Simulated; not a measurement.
**C5H5F3: a spread of methods and bases**

How do the results and run time of C5H5F3 respond when the settings are drawn wide?

Program: an electronic-structure code, Gaussian basis. Level of theory: the settings change from run to run. These are calculated values, not measurements.

### Step 1. The geometry

An earlier PBE0-D4 in a triple-zeta def2 set relaxation fixed the geometry.

SMILES `FC1=CC(F)(F)CC1`, 13 atoms, charge 0, spin multiplicity 1.

Atoms are counted from 1 here; the program's logs count them from 0.

Bond lengths: F1–C2 1.324 Å, C2–C3 1.324 Å, C2–C8 1.487 Å, C3–C4 1.485 Å, C3–H9 1.080 Å, C4–F5 1.366 Å, C4–F6 1.370 Å, C4–C7 1.532 Å, C7–C8 1.534 Å, C7–H10 1.089 Å, C7–H11 1.090 Å, C8–H12 1.093 Å, C8–H13 1.094 Å. Angles: F1–C2–C3 125.4°, F1–C2–C8 118.7°, C3–C2–C8 115.9°, C2–C3–C4 108.6°, C2–C3–H9 127.7°, C4–C3–H9 123.7°, C3–C4–F5 112.1°, C3–C4–F6 111.1°, C3–C4–C7 106.4°, F5–C4–F6 104.7°, F5–C4–C7 111.3°, F6–C4–C7 111.2°, C4–C7–C8 106.0°, C4–C7–H10 109.8°, C4–C7–H11 108.3°, C8–C7–H10 113.0°, C8–C7–H11 111.3°, H10–C7–H11 108.3° and more.

### Step 2. HSE06/def2-mTZVPP

Options: charge -1, multiplicity 2, finite nuclei, D3(BJ) with three-body dispersion.

Contents of in.yaml:

```yaml
crystal:
  periodic: [false, false, false]
  atoms:
    - {symbol: F, position_ang: [-0.071690, -1.348850, 2.267966]}
    - {symbol: C, position_ang: [-0.096638, -0.618505, 1.163771]}
    - {symbol: C, position_ang: [-0.870956, 0.436295, 0.958996]}
    - {symbol: C, position_ang: [-0.571366, 0.988292, -0.386404]}
    - {symbol: F, position_ang: [-1.698487, 1.138353, -1.142549]}
    - {symbol: F, position_ang: [-0.042539, 2.248482, -0.296776]}
    - {symbol: C, position_ang: [0.415497, 0.018275, -1.043194]}
    - {symbol: C, position_ang: [0.821992, -0.976472, 0.051239]}
    - {symbol: H, position_ang: [-1.586534, 0.871982, 1.640128]}
    - {symbol: H, position_ang: [1.260033, 0.571515, -1.451619]}
    - {symbol: H, position_ang: [-0.093665, -0.483985, -1.865182]}
    - {symbol: H, position_ang: [0.691623, -2.019699, -0.247634]}
    - {symbol: H, position_ang: [1.863231, -0.860483, 0.366056]}
basis:
  gaussian: {orbitals: def2-mTZVPP, nuclear_model: gaussian}
total_charge: -1
magnetization: {spin_polarized: true, initial_magnetization: 1}
hamiltonian: {xc: {name: HSE06}, dispersion: d3bjatm}
output: {forces: true}
```

Started as:

```sh
$ dft run in.yaml --threads 4 --pin off --events-out ev --progress --plain --max-ram 11315MiB
```

Output:

```text
Functional definition: HSE06
  name "HSE06"
  cite "Heyd, Scuseria & Ernzerhof, J. Chem. Phys. 118, 8207 (2003) doi:10.1063/1.1564060"
  cite "Krukau, Vydrov, Izmaylov & Scuseria, J. Chem. Phys. 125, 224106 (2006) doi:10.1063/1.2404663"
  cite "Heyd & Scuseria, J. Chem. Phys. 120, 7274 (2004) doi:10.1063/1.1668634"
  cite "Ernzerhof & Perdew, J. Chem. Phys. 109, 3313 (1998) doi:10.1063/1.476928"
  cite "Perdew, Burke & Ernzerhof, Phys. Rev. Lett. 77, 3865 (1996) doi:10.1103/PhysRevLett.77.3865"
  parent pbe
  parameter a = 0.25
  parameter omega = 0.11/bohr
  # The whole range is PBE's own exchange, as in plane waves. The composition of these papers is wPBEh.
  exchange = pbe_x - a*pbe_x_sr(omega) + a*exact_x_sr(omega)
  correlation = pbe_c
1699 factors; their error is unknown
111 factors; integrals over basis functions are off by at most 2.2e-7 eV
mean field evaluation 1: about -13397.2000 eV, gradient 4.2e1 eV
mean field evaluation 2: about -13381.1764 eV, gradient 6.6e1 eV
mean field evaluation 4: about -13405.1905 eV, gradient 4.2e0 eV
mean field evaluation 8: about -13405.2661 eV, gradient 1.6e-1 eV
mean field evaluation 16: about -13405.2835 eV, gradient 2.1e-3 eV
mean field -13405.28353456 eV, -492.6350834675 hartree, gradient 3.3e-5 eV, S^2 0.754211; 0 other end points of the search recorded, 0 dependent functions left out
the calculation of the forces begins
reference -13405.28356795 eV, -492.6350846946 hartree; 32, 31 occupied and 160, 161 virtual orbitals, 1699 factors
Total energy: -13405.46447305 eV, -492.6417328345 hartree
Atom 0 at    -0.071690    -1.348850     2.267966 Å, force     0.060940    -1.520092     2.412262 eV/Å
Atom 1 at    -0.096638    -0.618505     1.163771 Å, force     2.899401    -2.882904    -1.692937 eV/Å
Atom 2 at    -0.870956     0.436295     0.958996 Å, force    -2.694456     4.100602    -1.700171 eV/Å
Atom 3 at    -0.571366     0.988292    -0.386404 Å, force    -0.325092    -2.196664     3.386628 eV/Å
Atom 4 at    -1.698487     1.138353    -1.142549 Å, force    -0.943795     0.805868    -1.440350 eV/Å
Atom 5 at    -0.042539     2.248482    -0.296776 Å, force     0.541279     1.852646    -0.878019 eV/Å
Atom 6 at     0.415497     0.018275    -1.043194 Å, force    -0.011721    -0.017463    -0.011355 eV/Å
Atom 7 at     0.821992    -0.976472     0.051239 Å, force    -0.496975     0.116251     0.920124 eV/Å
Atom 8 at    -1.586534     0.871982     1.640128 Å, force    -0.027469     0.127982    -0.110512 eV/Å
Atom 9 at     1.260033     0.571515    -1.451619 Å, force     0.122499     0.046683    -0.098441 eV/Å
Atom 10 at    -0.093665    -0.483985    -1.865182 Å, force    -0.051387    -0.041798    -0.107256 eV/Å
Atom 11 at     0.691623    -2.019699    -0.247634 Å, force     0.202597    -0.385009    -0.409884 eV/Å
Atom 12 at     1.863231    -0.860483     0.366056 Å, force     0.724178    -0.006105    -0.270087 eV/Å
Dipole moment:     0.299959    -0.096172    -0.471730 e Å
```

It took 7.5 s on 4 threads of Arm Neoverse V1, shared host; peak memory 0.85 GiB.

Largest force 5.193 eV/Å, ⟨S²⟩ 0.754.

### Step 3. B3LYP5/def2-TZVPP

Set apart from the defaults: charge -1, multiplicity 2, restricted open-shell orbitals, density fitting with def2-universal-jkfit.

in.yaml: that of step 2 with these lines changed.

```diff
@@ -17,6 +17,5 @@
 basis:
-  gaussian: {orbitals: def2-mTZVPP, nuclear_model: gaussian}
+  gaussian: {orbitals: def2-TZVPP, fitting: {mean_field: def2-universal-jkfit}}
 total_charge: -1
-magnetization: {spin_polarized: true, initial_magnetization: 1}
-hamiltonian: {xc: {name: HSE06}, dispersion: d3bjatm}
-output: {forces: true}
+magnetization: {spin_polarized: false, initial_magnetization: 1}
+hamiltonian: {xc: {name: B3LYP5}}
```

Same command.

Output:

```text
Functional definition: B3LYP5
  name "B3LYP5"
  cite "Stephens, Devlin, Chabalowski & Frisch, J. Phys. Chem. 98, 11623 (1994) doi:10.1021/j100096a001"
  cite "Becke, Phys. Rev. A 38, 3098 (1988) doi:10.1103/PhysRevA.38.3098"
  cite "Lee, Yang & Parr, Phys. Rev. B 37, 785 (1988) doi:10.1103/PhysRevB.37.785"
  cite "Vosko, Wilk & Nusair, Can. J. Phys. 58, 1200 (1980) doi:10.1139/p80-159"
  parameter a0 = 0.2
  parameter ax = 0.72
  parameter ac = 0.81
  exchange = (1 - a0 - ax)*slater_x + ax*b88_x + a0*exact_x
  correlation = (1 - ac)*vwn5_c + ac*lyp_c
696 factors; integrals over basis functions are off by at most 1.6e0 eV
mean field evaluation 1: about -13404.5959 eV, gradient 6.5e1 eV
mean field evaluation 2: about -13404.5964 eV, gradient 6.5e1 eV
mean field evaluation 4: about -13412.9535 eV, gradient 2.2e1 eV
mean field evaluation 8: about -13414.0660 eV, gradient 5.0e0 eV
mean field evaluation 16: about -13414.1482 eV, gradient 1.9e-2 eV
mean field evaluation 32: about -13414.1482 eV, gradient 4.3e-6 eV
mean field evaluation 64: about -13412.1756 eV, gradient 5.5e0 eV
mean field -13414.14815845 eV, -492.9608523870 hartree, gradient 4.3e-6 eV, S^2 0.750000; 7 other end points of the search recorded, 0 dependent functions left out
reference -13414.14840942 eV, -492.9608616099 hartree; 32, 31 occupied and 286, 287 virtual orbitals, 696 factors
Total energy: -13414.14840942 eV, -492.9608616099 hartree
```

It took 29 s on 4 threads of Arm Neoverse V1, shared host; peak memory 1 GiB.

### Step 4. wPBEh/def2-TZVPP

Options: charge -1, multiplicity 2, coordinates scaled by 0.92, a point charge of 2.00 e beside it, high accuracy, the search for lower states set to off.

Contents of in.yaml:

```yaml
crystal:
  periodic: [false, false, false]
  atoms:
    - {symbol: F, position_ang: [-0.065954, -1.240942, 2.086529]}
    - {symbol: C, position_ang: [-0.088907, -0.569025, 1.070669]}
    - {symbol: C, position_ang: [-0.801280, 0.401392, 0.882277]}
    - {symbol: C, position_ang: [-0.525657, 0.909228, -0.355492]}
    - {symbol: F, position_ang: [-1.562608, 1.047285, -1.051145]}
    - {symbol: F, position_ang: [-0.039135, 2.068604, -0.273034]}
    - {symbol: C, position_ang: [0.382257, 0.016813, -0.959738]}
    - {symbol: C, position_ang: [0.756233, -0.898354, 0.047139]}
    - {symbol: H, position_ang: [-1.459611, 0.802223, 1.508918]}
    - {symbol: H, position_ang: [1.159230, 0.525793, -1.335489]}
    - {symbol: H, position_ang: [-0.086172, -0.445266, -1.715967]}
    - {symbol: H, position_ang: [0.636293, -1.858123, -0.227823]}
    - {symbol: H, position_ang: [1.714173, -0.791644, 0.336772]}
basis:
  gaussian: {orbitals: def2-TZVPP, point_charges: [{charge: 2.00, position_ang: [5.865, 0.014, 0.862]}]}
total_charge: -1
magnetization: {spin_polarized: true, initial_magnetization: 1}
hamiltonian: {xc: {name: wPBEh}}
accuracy: high
scf: {lower_state_search: off}
output: {forces: true}
```

Same command.

Output:

```text
Functional definition: wPBEh
  name "wPBEh"
  cite "Heyd, Scuseria & Ernzerhof, J. Chem. Phys. 118, 8207 (2003) doi:10.1063/1.1564060"
  cite "Krukau, Vydrov, Izmaylov & Scuseria, J. Chem. Phys. 125, 224106 (2006) doi:10.1063/1.2404663"
  cite "Heyd & Scuseria, J. Chem. Phys. 120, 7274 (2004) doi:10.1063/1.1668634"
  cite "Ernzerhof & Perdew, J. Chem. Phys. 109, 3313 (1998) doi:10.1063/1.476928"
  cite "Perdew, Burke & Ernzerhof, Phys. Rev. Lett. 77, 3865 (1996) doi:10.1103/PhysRevLett.77.3865"
  parent pbe
  parameter a = 0.25
  parameter omega = 0.11/bohr
  exchange = wpbe_x - a*pbe_x_sr(omega) + a*exact_x_sr(omega)
  correlation = pbe_c
these checks for a lower state are left out or cut short: stability, starts, cluster_reference, orbital_swaps, neighbouring_geometries, increment
5567 factors; integrals over basis functions are off by at most 3.2e-8 eV
109 factors; integrals over basis functions are off by at most 1.6e-9 eV
mean field evaluation 1: about -13399.1048 eV, gradient 5.1e1 eV
mean field evaluation 2: about -13391.9967 eV, gradient 6.5e1 eV
mean field evaluation 4: about -13410.1932 eV, gradient 3.8e0 eV
mean field evaluation 8: about -13410.3235 eV, gradient 1.7e-1 eV
mean field evaluation 16: about -13410.3236 eV, gradient 6.4e-4 eV
mean field -13410.32355777 eV, -492.8203009043 hartree, gradient 9.4e-8 eV, S^2 0.750487; 0 other end points of the search recorded, 0 dependent functions left out
the calculation of the forces begins
reference -13410.32356144 eV, -492.8203010390 hartree; 32, 31 occupied and 286, 287 virtual orbitals, 5567 factors
Total energy: -13410.32356144 eV, -492.8203010390 hartree
Atom 0 at    -0.065954    -1.240942     2.086529 Å, force     0.203484    -4.233742     6.418232 eV/Å
Atom 1 at    -0.088907    -0.569025     1.070669 Å, force     2.234154    -2.808895    -0.444042 eV/Å
Atom 2 at    -0.801280     0.401392     0.882277 Å, force    -3.739103     3.667988     1.232166 eV/Å
Atom 3 at    -0.525657     0.909228    -0.355492 Å, force     0.488607    -1.009509     0.119074 eV/Å
Atom 4 at    -1.562608     1.047285    -1.051145 Å, force    -6.222075     0.730412    -4.191440 eV/Å
Atom 5 at    -0.039135     2.068604    -0.273034 Å, force     3.085263     6.946623     0.529479 eV/Å
Atom 6 at     0.382257     0.016813    -0.959738 Å, force     0.907793    -1.011169    -0.785422 eV/Å
Atom 7 at     0.756233    -0.898354     0.047139 Å, force     0.464216    -1.472646    -0.881710 eV/Å
Atom 8 at    -1.459611     0.802223     1.508918 Å, force    -2.663039     1.681719     2.511568 eV/Å
Atom 9 at     1.159230     0.525793    -1.335489 Å, force     3.198056     1.981653    -1.562291 eV/Å
Atom 10 at    -0.086172    -0.445266    -1.715967 Å, force    -1.668894    -1.611061    -3.011395 eV/Å
Atom 11 at     0.636293    -1.858123    -0.227823 Å, force    -0.030860    -3.626052    -0.799412 eV/Å
Atom 12 at     1.714173    -0.791644     0.336772 Å, force     5.883545     1.162278     1.100149 eV/Å
Dipole moment:    -2.313688     0.382607    -0.277483 e Å
Checks for a lower state left out: stability, starts, cluster_reference, orbital_swaps, neighbouring_geometries, increment
```

Run time: 50 s. Hardware: 4 threads of Arm Neoverse V1, shared host; peak memory 3.5 GiB.

Largest force 7.692 eV/Å, ⟨S²⟩ 0.750.

### Step 5. B97M-V/cc-pVDZ

This run has density fitting with def2-universal-jkfit, high accuracy, the search for lower states set to off.

Contents of in.yaml:

```yaml
crystal:
  periodic: [false, false, false]
  atoms:
    - {symbol: F, position_ang: [-0.071690, -1.348850, 2.267966]}
    - {symbol: C, position_ang: [-0.096638, -0.618505, 1.163771]}
    - {symbol: C, position_ang: [-0.870956, 0.436295, 0.958996]}
    - {symbol: C, position_ang: [-0.571366, 0.988292, -0.386404]}
    - {symbol: F, position_ang: [-1.698487, 1.138353, -1.142549]}
    - {symbol: F, position_ang: [-0.042539, 2.248482, -0.296776]}
    - {symbol: C, position_ang: [0.415497, 0.018275, -1.043194]}
    - {symbol: C, position_ang: [0.821992, -0.976472, 0.051239]}
    - {symbol: H, position_ang: [-1.586534, 0.871982, 1.640128]}
    - {symbol: H, position_ang: [1.260033, 0.571515, -1.451619]}
    - {symbol: H, position_ang: [-0.093665, -0.483985, -1.865182]}
    - {symbol: H, position_ang: [0.691623, -2.019699, -0.247634]}
    - {symbol: H, position_ang: [1.863231, -0.860483, 0.366056]}
basis:
  gaussian: {orbitals: cc-pVDZ, fitting: {mean_field: def2-universal-jkfit}}
hamiltonian: {xc: {name: B97M-V}}
accuracy: high
scf: {lower_state_search: off}
output: {forces: true}
```

Same command.

Output:

```text
Functional definition: B97M-V
  name "B97M-V"
  cite "Mardirossian & Head-Gordon, J. Chem. Phys. 142, 074111 (2015) doi:10.1063/1.4907719"
  cite "Becke, J. Chem. Phys. 107, 8554 (1997) doi:10.1063/1.475007"
  cite "Vydrov & Van Voorhis, J. Chem. Phys. 133, 244103 (2010) doi:10.1063/1.3521275"
  # Of w^i u^j: cxij and so on, Table III.
  parameter cx00 = 1.000
  parameter cx01 = 1.308
  parameter cx02 = 1.901
  parameter cx10 = 0.416
  parameter cx11 = 3.070
  parameter css00 = 1.000
  parameter css02 = -1.855
  parameter css10 = -5.668
  parameter css32 = -20.497
  parameter css42 = -20.364
  parameter cos00 = 1.000
  parameter cos01 = 1.573
  parameter cos03 = -6.298
  parameter cos10 = 2.535
  parameter cos32 = -6.427
  parameter b = 6.0
  parameter c = 0.01
  gx(w, u) = cx00 + cx01*u + cx02*u^2 + (cx10 + cx11*u)*w
  gss(w, u) = css00 + css02*u^2 + css10*w + (css32*w^3 + css42*w^4)*u^2
  gos(w, u) = cos00 + cos01*u + cos03*u^3 + cos10*w + cos32*w^3*u^2
  exchange = spin_sum(e_x_unif_s*gx(b97_w, b97_u_x))
  correlation = spin_sum(e_c_pw_mod_same_spin*gss(b97_w, b97_u_same))
      + integral(e_c_pw_mod_opposite_spin*gos(b97_w_opposite, b97_u_opposite)) + vv10(b, c)
these checks for a lower state are left out or cut short: stability, starts, cluster_reference, orbital_swaps, neighbouring_geometries, increment
696 factors; integrals over basis functions are off by at most 2.2e-1 eV
mean field evaluation 1: about -13407.9962 eV, gradient 5.6e1 eV
mean field evaluation 2: about -13403.9212 eV, gradient 6.7e1 eV
mean field evaluation 4: about -13414.9082 eV, gradient 4.6e0 eV
mean field evaluation 8: about -13414.9502 eV, gradient 1.8e-1 eV
mean field evaluation 16: about -13414.9503 eV, gradient 5.1e-5 eV
mean field -13414.95027632 eV, -492.9903296749 hartree, gradient 8.4e-8 eV, S^2 0.000000; 0 other end points of the search recorded, 0 dependent functions left out
the calculation of the forces begins
reference -13414.95028099 eV, -492.9903298464 hartree; 31, 31 occupied and 106, 106 virtual orbitals, 696 factors
Total energy: -13414.95028099 eV, -492.9903298464 hartree
Atom 0 at    -0.071690    -1.348850     2.267966 Å, force     0.037278    -0.238518     0.298856 eV/Å
Atom 1 at    -0.096638    -0.618505     1.163771 Å, force     0.211470    -0.114829    -0.192320 eV/Å
Atom 2 at    -0.870956     0.436295     0.958996 Å, force    -0.137414     0.305799    -0.258720 eV/Å
Atom 3 at    -0.571366     0.988292    -0.386404 Å, force     0.142737    -0.326393     0.164927 eV/Å
Atom 4 at    -1.698487     1.138353    -1.142549 Å, force    -0.187611     0.035653    -0.145179 eV/Å
Atom 5 at    -0.042539     2.248482    -0.296776 Å, force     0.088998     0.219198     0.000042 eV/Å
Atom 6 at     0.415497     0.018275    -1.043194 Å, force    -0.079456     0.030078     0.180760 eV/Å
Atom 7 at     0.821992    -0.976472     0.051239 Å, force    -0.165041     0.160146     0.003686 eV/Å
Atom 8 at    -1.586534     0.871982     1.640128 Å, force    -0.066899     0.045085     0.065615 eV/Å
Atom 9 at     1.260033     0.571515    -1.451619 Å, force     0.079167     0.079234    -0.051540 eV/Å
Atom 10 at    -0.093665    -0.483985    -1.865182 Å, force    -0.075316    -0.034813    -0.096208 eV/Å
Atom 11 at     0.691623    -2.019699    -0.247634 Å, force     0.021757    -0.135450    -0.013014 eV/Å
Atom 12 at     1.863231    -0.860483     0.366056 Å, force     0.130330    -0.025191     0.043096 eV/Å
Dipole moment:     0.261537    -0.354705    -0.030533 e Å
Checks for a lower state left out: stability, starts, cluster_reference, orbital_swaps, neighbouring_geometries, increment
```

Run time: 23 s. Hardware: 4 threads of Arm Neoverse V1, shared host.

Largest force 0.423 eV/Å, dipole 2.12 D.

### Step 6. r2SCAN50/cc-pVDZ

This run has unrestricted orbitals, a grid of angular degree 11, D4 dispersion, relativity set to scalar.

in.yaml: that of step 5 with these lines changed.

```diff
@@ -17,6 +17,5 @@
 basis:
-  gaussian: {orbitals: cc-pVDZ, fitting: {mean_field: def2-universal-jkfit}}
-hamiltonian: {xc: {name: B97M-V}}
-accuracy: high
-scf: {lower_state_search: off}
+  gaussian: {orbitals: cc-pVDZ, final_grid: {core_spheres: 5, valence_spheres: 4, degree: 11}}
+magnetization: {spin_polarized: true, initial_magnetization: 0}
+hamiltonian: {xc: {name: r2SCAN50}, dispersion: d4, pseudopotentials: {relativity: scalar}}
 output: {forces: true}
```

The command is unchanged.

Output:

```text
Functional definition: r2SCAN50
  name "r2SCAN50"
  cite "Bursch, Neugebauer, Ehlert & Grimme, J. Chem. Phys. 156, 134105 (2022) doi:10.1063/5.0086040"
  cite "Furness, Kaplan, Ning, Perdew & Sun, J. Phys. Chem. Lett. 11, 8208 (2020) doi:10.1021/acs.jpclett.0c02405"
  cite "Furness, Kaplan, Ning, Perdew & Sun, J. Phys. Chem. Lett. 11, 9248 (2020) doi:10.1021/acs.jpclett.0c03077"
  parent r2scan
  parameter a = 0.5
  parameter k0 = 0.174
  parameter k1 = 0.065
  parameter a1 = 4.9479
  exchange = (1 - a)*r2scan_x(k0 = k0, k1 = k1, a1 = a1) + a*exact_x
  correlation = r2scan_c
1256 factors; integrals over basis functions are off by at most 1.0e-3 eV
mean field evaluation 1: about -13412.5853 eV, gradient 3.1e1 eV
mean field evaluation 2: about -13414.3680 eV, gradient 2.3e1 eV
mean field evaluation 4: about -13416.4602 eV, gradient 1.3e0 eV
mean field evaluation 8: about -13416.6786 eV, gradient 1.4e-1 eV
mean field evaluation 16: about -13416.6786 eV, gradient 2.2e-5 eV
mean field -13416.67863809 eV, -493.0538457983 hartree, gradient 2.2e-5 eV, S^2 0.000000; 0 other end points of the search recorded, 0 dependent functions left out
the calculation of the forces begins
reference -13416.67864246 eV, -493.0538459590 hartree; 31, 31 occupied and 106, 106 virtual orbitals, 1256 factors
Total energy: -13416.77291239 eV, -493.0573103150 hartree
Relativity: scalar
Atom 0 at    -0.071690    -1.348850     2.267966 Å, force    -0.015842     0.227538    -0.331741 eV/Å
Atom 1 at    -0.096638    -0.618505     1.163771 Å, force    -0.053224     0.054075     0.079353 eV/Å
Atom 2 at    -0.870956     0.436295     0.958996 Å, force     0.272724    -0.211755    -0.212376 eV/Å
Atom 3 at    -0.571366     0.988292    -0.386404 Å, force    -0.004195     0.298751    -0.342331 eV/Å
Atom 4 at    -1.698487     1.138353    -1.142549 Å, force     0.524881    -0.051601     0.359067 eV/Å
Atom 5 at    -0.042539     2.248482    -0.296776 Å, force    -0.248304    -0.640675    -0.053761 eV/Å
Atom 6 at     0.415497     0.018275    -1.043194 Å, force    -0.362170     0.275075     0.334749 eV/Å
Atom 7 at     0.821992    -0.976472     0.051239 Å, force    -0.160555     0.154810     0.048067 eV/Å
Atom 8 at    -1.586534     0.871982     1.640128 Å, force     0.018758    -0.047150     0.042058 eV/Å
Atom 9 at     1.260033     0.571515    -1.451619 Å, force    -0.007592    -0.014280     0.075702 eV/Å
Atom 10 at    -0.093665    -0.483985    -1.865182 Å, force     0.060966    -0.053301     0.008709 eV/Å
Atom 11 at     0.691623    -2.019699    -0.247634 Å, force    -0.015267     0.039018     0.038046 eV/Å
Atom 12 at     1.863231    -0.860483     0.366056 Å, force    -0.010179    -0.030505    -0.045542 eV/Å
Dipole moment:     0.291741    -0.384231    -0.055926 e Å
```

It took 3.5 s on 4 threads of Arm Neoverse V1, shared host.

Largest force 0.689 eV/Å, dipole 2.33 D, ⟨S²⟩ 0.000.

[end of part 1 of 2]
